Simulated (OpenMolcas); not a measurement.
# Os²⁺ among point charges: CASSCF and CASPT2 levels and susceptibility

How does a field of 6 point charges split the states of Os²⁺, and what χT follows?

The numbers are computed with OpenMolcas 26.06 (state-averaged CASSCF and CASPT2, spin-orbit coupling by RASSI with atomic mean-field integrals), except any that are marked as measured or tabulated.

## 1. What is computed

| Property | Result |
| --- | --- |
| Species | Os²⁺ (osmium, Z = 76, 74 electrons) |
| Basis | ANO-RCC-VDZP [7s6p4d2f1g], 68 functions |
| Scalar Hamiltonian | DKH2, point nucleus |
| Inactive shells | 1s 2s 2p 3s 3p 3d 4s 4p 4d 4f 5s 5p |
| Active space | 6 electrons in 5 orbitals (5d) |
| Some configurations of this space | 5d6 |
| Orbitals | optimised for each spin and parity, averaged over all roots |

Outer shells as boxes (Hund's rule):

5d6
```
5d [↑↓][↑ ][↑ ][↑ ][↑ ]
```

The ion sits among 6 point charges of -1.36 e arranged as an octahedron (Oh), 1.8 Å from the ion.

Each step is its own input file, run in one work folder so that later steps find the files of earlier ones. Labels, J, g values, rates, χT and fits are worked out afterwards by a script from the matrices that RASSI stores. The input lists half of the charges; inversion (Group=XYZ) makes the rest.

## 2. One- and two-electron integrals

File a.inp:

```
&GATEWAY
Coord
1

Os 0.0 0.0 0.0
Basis=ANO-RCC-VDZP
Group=XYZ
NoMove
AngMom=0.0 0.0 0.0
AMFI
XField
3 Angstrom 0
1.800000 0.000000 0.000000 -1.360000
0.000000 1.800000 0.000000 -1.360000
0.000000 0.000000 1.800000 -1.360000
&SEWARD
```

The run is started by

```bash
> OMP_NUM_THREADS=1 MOLCAS_MEM=1689 MOLCAS_PROJECT=a pymolcas a.inp > a.log
```

Standard output:

```text
Basis set label: OS.ANO-RCC...7S6P4D2F1G.

      Electronic valence basis set:
      ------------------
      Associated Effective Charge  76.000000 au
      Associated Actual Charge     76.000000 au
      Nuclear Model: Point charge

      Shell  nPrim  nBasis  Cartesian Spherical Contaminant
         s      24       7        X
         p      21       6        X
         d      15       4                 X
         f      11       2                 X
         g       4       1                 X
                  Relativistic Douglas-Kroll-Hess integrals:
                    - DKH order of Hamiltonian: 2
                    - DKH order of Properties : 0
                  Atomic mean-field integrals
```

## 3. Reference wave functions, quintets of even parity, 5 roots

File a.inp:

```
&RASSCF
FileOrb=start.orb
Symmetry=1
Spin=5
nActEl=6 0 0
Inactive=15 19
Ras2=5 0
CIRoot=5 5 1
SDav=5
CIMx=300
Iter=120 100
PrWF=0.3
OrbListing=Nothing
MaxOrb=0
>>> COPY $Project.JobIph JOB001
```

start.orb holds the contracted functions of the basis, ordered by shell, or the orbitals of the step before.

Standard output, shortened:

```text
[...]
      Number of active orbitals                  5
[...]
      Spin quantum number                      2.0
[...]
      Active orbitals                            5   0
[...]
      Number of CSFs                             5
      Number of root(s) required                 5
[...]
      Convergence after 10 iterations
[...]
      Natural orbitals and occupation numbers for root  1
      sym 1:   1.000000   2.000000   1.000000   1.000000   1.000000
      Natural orbitals and occupation numbers for root  2
      sym 1:   1.000000   1.000000   1.000000   2.000000   1.000000
      Natural orbitals and occupation numbers for root  3
      sym 1:   2.000000   1.000000   1.000000   1.000000   1.000000
::    RASSCF root number  1 Total energy: -17241.66886830
::    RASSCF root number  2 Total energy: -17241.66886830
::    RASSCF root number  3 Total energy: -17241.66886830
::    RASSCF root number  4 Total energy: -17241.57504397
::    RASSCF root number  5 Total energy: -17241.57504397
```

## 4. CASSCF: triplets of even parity, 45 roots

File a.inp:

```
&RASSCF
FileOrb=start.orb
Symmetry=1
Spin=3
nActEl=6 0 0
Inactive=15 19
Ras2=5 0
CIRoot=45 45 1
SDav=45
CIMx=300
Iter=120 100
PrWF=0.3
OrbListing=Nothing
MaxOrb=0
>>> COPY $Project.JobIph JOB002
```

Standard output, shortened:

```text
[...]
      Number of active orbitals                  5
[...]
      Spin quantum number                      1.0
[...]
      Active orbitals                            5   0
[...]
      Number of CSFs                            45
      Number of root(s) required                45
[...]
      Convergence after  8 iterations
[...]
      Natural orbitals and occupation numbers for root  1
      sym 1:   1.026380   1.974214   1.004428   1.964482   0.030496
      Natural orbitals and occupation numbers for root  2
      sym 1:   1.974177   1.019472   0.023297   1.971390   1.011665
      Natural orbitals and occupation numbers for root  3
      sym 1:   1.962226   1.974239   0.032833   1.028624   1.002078
::    RASSCF root number  1 Total energy: -17241.67013373
::    RASSCF root number  2 Total energy: -17241.67013373
::    RASSCF root number  3 Total energy: -17241.67013373
[...]
::    RASSCF root number 27 Total energy: -17241.49787272
::    RASSCF root number 28 Total energy: -17241.49787272
::    RASSCF root number 29 Total energy: -17241.49787272
::    RASSCF root number 30 Total energy: -17241.49404123
```

## 5. Reference wave functions, singlets of even parity, 50 roots

File a.inp:

```
&RASSCF
FileOrb=start.orb
Symmetry=1
Spin=1
nActEl=6 0 0
Inactive=15 19
Ras2=5 0
CIRoot=50 50 1
SDav=50
CIMx=300
Iter=120 100
PrWF=0.3
OrbListing=Nothing
MaxOrb=0
>>> COPY $Project.JobIph JOB003
```

Standard output, shortened:

```text
[...]
      Number of active orbitals                  5
[...]
      Spin quantum number                      0.0
[...]
      Active orbitals                            5   0
[...]
      Number of CSFs                            50
      Number of root(s) required                50
[...]
      Convergence after  7 iterations
[...]
      Natural orbitals and occupation numbers for root  1
      sym 1:   1.982181   1.982181   1.982181   0.026729   0.026729
      Natural orbitals and occupation numbers for root  2
      sym 1:   1.987867   1.002341   1.987875   1.000853   0.021064
      Natural orbitals and occupation numbers for root  3
      sym 1:   1.987869   0.021061   1.000855   1.987875   1.002339
::    RASSCF root number  1 Total energy: -17241.71073727
::    RASSCF root number  2 Total energy: -17241.64002234
::    RASSCF root number  3 Total energy: -17241.64002234
[...]
::    RASSCF root number 27 Total energy: -17241.46608545
::    RASSCF root number 28 Total energy: -17241.46081489
::    RASSCF root number 29 Total energy: -17241.45311881
::    RASSCF root number 30 Total energy: -17241.44876011
```

## 6. RASSI: spin-orbit coupling between the states

File a.inp:

```
&RASSI
NrOfJobIphs=3 5 45 50
1 2 3 4 5
1 2 3 4 5 6 7 8 9 10 11 12 13 14 15 16 17 18 19 20 21 22 23 24 25 26 27
28 29 30 31 32 33 34 35 36 37 38 39 40 41 42 43 44 45
1 2 3 4 5 6 7 8 9 10 11 12 13 14 15 16 17 18 19 20 21 22 23 24 25 26 27
28 29 30 31 32 33 34 35 36 37 38 39 40 41 42 43 44 45 46 47 48 49 50
IphNames
JOB001
JOB002
JOB003
EJob
SpinOrbit
DIPRint=1.0
SOCoupling=1000.0
Subsets=2
Property=9
'ANGMOM' 1 'ANGMOM' 2 'ANGMOM' 3 'MLTPL  1' 1 'MLTPL  1' 2 'MLTPL  1' 3
'AMFI' 1 'AMFI' 2 'AMFI' 3
SOProperty=3
'ANGMOM' 1 'ANGMOM' 2 'ANGMOM' 3
```

Standard output:

```text
SPIN-FREE ENERGIES:
  (Shifted by EMIN (a.u.) =     -17241.7107372750)

 SF State       Relative EMIN(au)   Rel lowest level(eV)    D:o, cm**(-1)      L_eff

    51             0.0000000000        0.0000000000              0.0000         4.6
     6             0.0406035448        1.1048787400           8911.4480         3.7
     7             0.0406035448        1.1048787400           8911.4480         3.7
     8             0.0406035448        1.1048787400           8911.4480         3.7
     2             0.0418689729        1.1393127934           9189.1774         2.0
     3             0.0418689729        1.1393127934           9189.1774         2.0
     1             0.0418689729        1.1393127934           9189.1774         2.0
     9             0.0612795963        1.6675027639          13449.3168         3.9
    10             0.0612795963        1.6675027639          13449.3168         3.9
    11             0.0612795969        1.6675027806          13449.3169         3.9
    52             0.0707149331        1.9242513588          15520.1339         5.2
    53             0.0707149357        1.9242514275          15520.1344         5.2
    54             0.0707149365        1.9242514510          15520.1346         5.2
    55             0.1124132375        3.0589200257          24671.8539         4.2
    56             0.1124132421        3.0589201504          24671.8549         4.2
    57             0.1124132436        3.0589201914          24671.8552         4.2
    12             0.1156637377        3.1473706419          25385.2562         4.4
    13             0.1156637377        3.1473706419          25385.2562         4.4
    14             0.1156637377        3.1473706419          25385.2562         4.4
    15             0.1205301069        3.2797912920          26453.3008         4.4
    17             0.1205301074        3.2797913055          26453.3009         4.4
    16             0.1205301074        3.2797913055          26453.3009         4.4
    18             0.1263994182        3.4395033900          27741.4657         4.0
    19             0.1263994190        3.4395034110          27741.4659         4.0
    21             0.1320009165        3.5919279227          28970.8525         3.0
    20             0.1320009165        3.5919279227          28970.8525         3.0
    22             0.1320009177        3.5919279555          28970.8527         3.0
     5             0.1356933002        3.6924028036          29781.2370         2.0
     4             0.1356933002        3.6924028036          29781.2370         2.0
    23             0.1473499243        4.0095957029          32339.5703         2.5
    24             0.1473499262        4.0095957557          32339.5707         2.5
    25             0.1473499269        4.0095957729          32339.5709         2.5
    58             0.1523522727        4.1457165369          33437.4589         5.0
    59             0.1523522763        4.1457166348          33437.4597         5.0
    60             0.1523522875        4.1457169413          33437.4621         5.0
    61             0.1534912300        4.1767091453          33687.4311         4.4
    62             0.1534912510        4.1767097164          33687.4357         4.4
    63             0.1567176511        4.2645045343          34395.5487         4.4
    26             0.1699610580        4.6248759951          37302.1405         3.0
    64             0.1774707638        4.8292255001          38950.3305         4.3
Eigenvalues of complex Hamiltonian:
   -----------------------------------
  (Shifted by EMIN (a.u.) =     -17241.7107372750)

 SO State       Relative EMIN(au)   Rel lowest level(eV)    D:o, cm**(-1)     J-value

     1            -0.0232246386        0.0000000000              0.0000         3.3
     2             0.0107913630        0.9256225586           7465.6494         3.0
     3             0.0107913633        0.9256225680           7465.6495         3.1
     4             0.0147321451        1.0328567040           8330.5511         3.3
     5             0.0147321454        1.0328567118           8330.5512         2.2
     6             0.0147321455        1.0328567139           8330.5512         3.3
     7             0.0158977270        1.0645738028           8586.3668         3.0
     8             0.0158977272        1.0645738063           8586.3668         2.4
     9             0.0158977275        1.0645738167           8586.3669         3.0
    10             0.0263536138        1.3490929776          10881.1687         2.8
    11             0.0263536139        1.3490929786          10881.1687         3.1
    12             0.0263536140        1.3490929813          10881.1687         2.8
    13             0.0295754282        1.4367630116          11588.2752         2.8
    14             0.0326609245        1.5207236435          12265.4634         2.3
    15             0.0326609249        1.5207236557          12265.4635         2.3
    16             0.0326609248        1.5207236530          12265.4634         2.7
    17             0.0436264655        1.8191112158          14672.1214         3.0
    18             0.0436264656        1.8191112188          14672.1215         3.1
    19             0.0485646665        1.9534865102          15755.9313         3.6
    20             0.0485646685        1.9534865647          15755.9317         2.6
    21             0.0485646691        1.9534865819          15755.9319         3.6
    22             0.0550473314        2.1298888086          17178.7118         2.0
    23             0.0550473313        2.1298888071          17178.7118         2.9
    24             0.0550473315        2.1298888129          17178.7118         2.9
    25             0.0582735819        2.2176795585          17886.7919         3.5
    26             0.0582735822        2.2176795658          17886.7920         3.1
    27             0.0630498758        2.3476491366          18935.0673         3.0
    28             0.0630498759        2.3476491395          18935.0673         2.5
    29             0.0630498760        2.3476491402          18935.0673         3.0
    30             0.0632685116        2.3535985192          18983.0523         3.1
    31             0.0632685119        2.3535985256          18983.0523         3.1
    32             0.0632685119        2.3535985258          18983.0523         3.3
    33             0.0648531248        2.3967180394          19330.8347         3.6
    34             0.0696682291        2.5277437047          20387.6279         3.9
    35             0.0696682298        2.5277437229          20387.6281         3.4
    36             0.0696682300        2.5277437285          20387.6281         3.9
    37             0.0710331068        2.5648839178          20687.1839         3.2
    38             0.0955132094        3.2310214457          26059.9454         3.1
    39             0.0955132120        3.2310215151          26059.9460         3.2
    40             0.0955132128        3.2310215376          26059.9462         3.1
    41             0.1007188641        3.3726745262          27202.4546         3.3
Weights of the five most important spin-orbit-free states for each spin-orbit state.

 SO State  Total energy (au)           Spin-free states, spin, and weights
 -------------------------------------------------------------------------------------------------------
    1        -0.023225      51 0.0  0.6677    8 1.0  0.0912    7 1.0  0.0912    6 1.0  0.0912    1 2.0  0.0131
    2         0.010791       6 1.0  0.2767    1 2.0  0.2514    7 1.0  0.0960    3 2.0  0.0873    9 1.0  0.0803
    3         0.010791       8 1.0  0.2315    2 2.0  0.2108    7 1.0  0.1866    3 2.0  0.1685   11 1.0  0.0958
    4         0.014732       1 2.0  0.4399    7 1.0  0.1577    8 1.0  0.1557   10 1.0  0.0724    9 1.0  0.0724
    5         0.014732       3 2.0  0.4359    6 1.0  0.1577    8 1.0  0.1572   11 1.0  0.0724    9 1.0  0.0724
    6         0.014732       2 2.0  0.4358    7 1.0  0.1572    6 1.0  0.1556   11 1.0  0.0724   10 1.0  0.0724
    7         0.015898       7 1.0  0.2642    6 1.0  0.2615    1 2.0  0.1860    3 2.0  0.1845   11 1.0  0.0178
    8         0.015898       6 1.0  0.2650    8 1.0  0.2641    1 2.0  0.1863    2 2.0  0.1843   11 1.0  0.0178
    9         0.015898       7 1.0  0.2650    8 1.0  0.2616    2 2.0  0.1862    3 2.0  0.1861   10 1.0  0.0178
   10         0.026354       2 2.0  0.5782    3 2.0  0.1209    1 2.0  0.1172    7 1.0  0.0615    6 1.0  0.0609
   11         0.026354       3 2.0  0.5783    2 2.0  0.1215    1 2.0  0.1164    6 1.0  0.0617    8 1.0  0.0615
   12         0.026354       1 2.0  0.5827    3 2.0  0.1170    2 2.0  0.1166    7 1.0  0.0617    8 1.0  0.0609
```

These steps: 21 s of run time, 1 thread of Intel Xeon 6975P-C (Granite Rapids), shared host.

States without spin-orbit coupling:

```
state  degeneracy  E (cm-1)  free-ion L (%)
  1A1           1         0          G (54)
  3T1           3      8911          H (44)
  5T2           3      9189         D (100)
  3T2           3     13449          G (37)
  1T1           3     15520          I (58)
  1T2           3     24672          I (38)
  3T1           3     25385          H (69)
  3T2           3     26453          H (51)
   3E           2     27741          G (51)
  3T1           3     28971          G (47)
   5E           2     29781         D (100)
  3T2           3     32340          D (54)
  1T2           3     33437          I (60)
   1E           2     33687          G (73)
  1A1           1     34396          I (51)
  3A2           1     37302         F (100)
  1T1           3     38950          G (45)
  1A2           1     39718          F (51)
  1T2           3     40751          F (29)
  3T1           3     43778          H (54)
   3E           2     45467          H (68)
   1E           2     46561          D (57)
  3T2           3     46718          F (47)
  3A1           1     47559         G (100)
```

With spin-orbit coupling:

```
E (cm-1)  Degeneracy  Label  2S+1
     0.0           1     A1     1
    7466           2      E     3
    8331           3     T1     3
    8586           3     T2     3
   10881           3     T2     5
   11588           1     A1     5
   12265           3     T1     5
   14672           2      E     3
   15756           3     T1     3
   17179           3     T2     5
   17887           2      E     3
   18935           3     T1     3
   18983           3     T2     3
   19331           1     A2     3
   20388           3     T1     3
   20687           1     A1     3
   26060           3     T2     1
   27202           2      E     3
   28565           3     T2     3
   28700           1     A1     3
   28879           3     T1     3
   29501           2      E     3
   29957           1     A2     3
   30151           3     T2     3
```

The table of states holds 24 of 43 computed; the rest, higher up, is left out.

Powder χT (cm³ K/mol): 0.00 at 2 K, 0.00 at 5 K, 0.00 at 10 K, 0.01 at 20 K, 0.02 at 50 K, 0.03 at 100 K, 0.05 at 150 K, 0.06 at 200 K, 0.08 at 250 K, 0.10 at 300 K.

Orbitals of the lowest block (energies include the constant potential of the surroundings):

```csv
shell,space,energy (hartree),mean occupation,⟨r²⟩ (bohr²)
1s,inactive,-2722.1139,2.000,0.000402
2s,inactive,-478.3900,2.000,0.00656
2p,inactive,-418.2166,6.000,0.00546
3s,inactive,-112.4349,2.000,0.0428
3p,inactive,-94.3363,6.000,0.0435
3d,inactive,-73.1843,10.000,0.0364
4s,inactive,-23.6621,2.000,0.211
4p,inactive,-17.5858,6.000,0.239
4d,inactive,-9.7115,10.000,0.277
4f,inactive,-0.9457,14.000,0.371
5s,inactive,-2.2812,2.000,1.17
5p,inactive,-0.6112,6.000,1.55
5d,RAS2,,6.000,3.82
```

(Part 1 of 2 ends here.)
